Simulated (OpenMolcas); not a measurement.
# C2H5Br (bromoethane): r2SCAN50/def2-TZVP

What is the vertical electron affinity of C2H5Br (bromoethane) at r2SCAN50/def2-TZVP? 

Program for the calculation: OpenMolcas 26.06.

**Measured values to compare with.**

From NIST CCCBDB, for the gas: dipole moment 2.03 D.

How close the calculation comes is told below.

## (1) The structure to begin with

C2H5Br: 8 atoms, total charge 0, spin state singlet. As SMILES, `CCBr`. The coordinates come from a PBE0-D4/def2-TZVP relaxation.

Bond lengths: C1–C2 1.506 Å, C2–Br3 1.950 Å, C1–H4 1.095 Å, C1–H5 1.091 Å, C1–H6 1.091 Å, C2–H7 1.088 Å, C2–H8 1.088 Å. Some angles: C1–C2–Br3 111.6°, C1–C2–H7 112.5°, C1–C2–H8 112.5°, Br3–C2–H7 105.3°, Br3–C2–H8 105.3°, C2–C1–H4 109.4°, C2–C1–H5 111.3°, C2–C1–H6 111.3°, H7–C2–H8 109.2°, H4–C1–H5 108.3°.

## (2) Energy and gradient at r2SCAN50/def2-TZVP

Input file job.input:

```
>>> EXPORT MOLCAS_PRINT=2

&GATEWAY
  BasLib = $CurrDir
  Coord
  8
  angstrom
  C       -0.429100       0.590100      -0.328800
  C        0.243000      -0.639200       0.222500
  Br       1.994500      -0.223400       0.972400
  H       -1.406200       0.316400      -0.739300
  H        0.162900       1.040400      -1.126700
  H       -0.582800       1.339300       0.449000
  H        0.428800      -1.390300      -0.542500
  H       -0.318900      -1.090600       1.037600
  Basis = def2-TZVP
  Group = NoSym

&SEWARD
  GridInput
  Grid=Coarse
  End of Grid

&SCF
  KSDFT = HYB_MGGA_XC_R2SCAN50
  PrOrbitals = 1 1

&ALASKA
```

The basis set def2-TZVP is read from a file made from the Basis Set Exchange's data (not shown).

The run is started by

```
export MOLCAS_MEM=1860
pymolcas job.input > job.log
```

Log:

```text
--- Start Module: gateway ---
[...]
--- Stop Module: gateway /rc=_RC_ALL_IS_WELL_ ---
[...]
      Basis functions          140
[...]
--- Start Module: scf ---
[...]
       Convergence after  11 Iterations
[...]
::    Total KS-DFT energy                           -2653.3523234990
[...]
      Total spin, S                                     0.0000000000
[...]
      Total electronic charge=   52.000000
      Total            charge=   -0.000000
[...]
      Dipole Moment (debye):
      Origin of the operator (angstrom)=    1.4213   -0.1668    0.6904
                   X= -2.0870E+00               Y= -2.6545E-01               Z= -9.3722E-01           Total=  2.3031E+00
      Quadrupole Moment (debye*angstrom):
[...]
--- Stop Module: scf /rc=_RC_ALL_IS_WELL_ ---
[...]
--- Start Module: alaska ---
[...]
 *              Molecular gradients               *
 **************************************************
  Irreducible representation: a
 ------------------------------------------------------------------------------------------
                              X                       Y                       Z
 ------------------------------------------------------------------------------------------
  C1               -2.96459480142452E-04    4.02411233482169E-04   -2.31869337413926E-04
  C2                4.72716882720547E-04    4.71455896312589E-03   -6.51622863443002E-04
  BR3               6.28035466018773E-03   -7.79778577685741E-04    3.11808496721611E-03
  H4               -5.22321786199287E-03   -1.21532350676601E-03   -2.24198576555934E-03
  H5                2.35856368461418E-03    1.60492224400777E-03   -4.54842725623417E-03
  H6               -1.66663147867152E-03    3.21899231912193E-03    3.96674868061142E-03
  H7                1.05047256226452E-03   -4.77830998986306E-03   -3.96444965964005E-03
  H8               -2.97579896915900E-03   -3.16747268540185E-03    4.55352123466257E-03
[...]
--- Stop Module: alaska /rc=_RC_ALL_IS_WELL_ ---
[...]
```

It took 42 s on 1 thread of Arm Neoverse V1, shared host; peak memory 1.1 GiB.

## (3) The doublet anion at the same level

Input file job.inp:

```
&GATEWAY
 BasLib=$CurrDir
 Coord
 8
 angstrom
 C       -0.429100       0.590100      -0.328800
 C        0.243000      -0.639200       0.222500
 Br       1.994500      -0.223400       0.972400
 H       -1.406200       0.316400      -0.739300
 H        0.162900       1.040400      -1.126700
 H       -0.582800       1.339300       0.449000
 H        0.428800      -1.390300      -0.542500
 H       -0.318900      -1.090600       1.037600
 Basis=def2-TZVP
 Group=NoSym

&SEWARD
 GridInput
 Grid=Coarse
 End of Grid

&SCF
 UHF
 Charge=-1
 Spin=2
 KSDFT=HYB_MGGA_XC_R2SCAN50
 PrOrbitals=1 1

&ALASKA
```

The basis set def2-TZVP is read from a file made from the Basis Set Exchange's data (not shown).

The run is started by

```
export MOLCAS_MEM=1860
pymolcas job.inp > job.log
```

Log:

```text
--- Start Module: gateway ---
[...]
--- Stop Module: gateway /rc=_RC_ALL_IS_WELL_ ---
[...]
      Basis functions          140
[...]
--- Start Module: scf ---
[...]
       Convergence after  19 Iterations
[...]
::    Total KS-DFT energy                           -2653.2769465796
[...]
      Total spin, S                                     0.5032758178
[...]
      Total electronic charge=   53.000000
      Total            charge=   -1.000000
[...]
      Dipole Moment (debye):
      Origin of the operator (angstrom)=    1.4213   -0.1668    0.6904
                   X= -2.3373E-01               Y=  4.5412E-01               Z= -1.9678E-01           Total=  5.4733E-01
      Center of Charge (angstrom)
[...]
--- Stop Module: scf /rc=_RC_ALL_IS_WELL_ ---
[...]
--- Start Module: alaska ---
[...]
 *              Molecular gradients               *
 **************************************************
  Irreducible representation: a
 ------------------------------------------------------------------------------------------
                              X                       Y                       Z
 ------------------------------------------------------------------------------------------
  C1                7.01906311145262E-03    1.54083909746108E-02    3.83227506542738E-04
  C2                8.99891616642199E-02    1.94746614176646E-02    3.89033157679042E-02
  BR3              -1.15683536555075E-01   -3.31620231049557E-02   -4.84495514152972E-02
  H4                1.36362255385607E-02   -3.66277414216837E-03    7.14796596677125E-03
  H5               -1.18684207360530E-02   -8.98798910914955E-03    1.29577419345663E-02
  H6                8.05978272519159E-04   -1.40675732543647E-02   -1.38134636937752E-02
  H7                6.65525125440325E-04    1.54600946619814E-02    1.70365980888540E-02
  H8                1.54360035789805E-02    9.53721255637330E-03   -1.41658341555813E-02
[...]
--- Stop Module: alaska /rc=_RC_ALL_IS_WELL_ ---
[...]
```

It took 61 s on 1 thread of Arm Neoverse V1, shared host; peak memory 1.1 GiB.

## (4) Summary of results

Level: r2SCAN50/def2-TZVP.

| quantity | value |
| --- | --- |
| singlet C2H5Br: total energy | -2653.35232 Eh |
| singlet C2H5Br: dipole moment | 2.30 D |
| singlet C2H5Br: HOMO energy | -9.23 eV |
| singlet C2H5Br: LUMO energy | 1.22 eV |
| singlet C2H5Br: HOMO–LUMO gap | 10.45 eV |
| singlet C2H5Br: largest force on an atom | 0.363 eV/Å |
| doublet anion: total energy | -2653.27695 Eh |
| doublet anion: HOMO energy (highest over α and β) | 2.95 eV |
| doublet anion: LUMO energy (lowest over α and β) | 6.47 eV |
| doublet anion: ⟨S²⟩ | 0.757 |
| vertical electron affinity (to the doublet anion) | -2.051 eV |

In words: This program's gradients are faulty for this kind of reference, so any forces in the log (doublet anion) can't be trusted; the energy can. The anion lies 2.05 eV (198 kJ/mol) above the neutral: the electron isn't bound at this level, and such a value depends on the basis. Without diffuse functions anions come out too high. The largest force (singlet C2H5Br) is 0.36 eV/Å: the shape isn't a stationary point for this species at this level. Mulliken charges (singlet C2H5Br) run from -0.36 on C1 to +0.14 on H8; they depend strongly on the basis. At r2SCAN50/def2-TZVP: The measured dipole moment is 2.03 D (NIST CCCBDB); the computed value is 0.27 D (13 %) too high. The HOMO (doublet anion) lies at positive energy, 2.95 eV; only total energies tell whether the electron is bound.
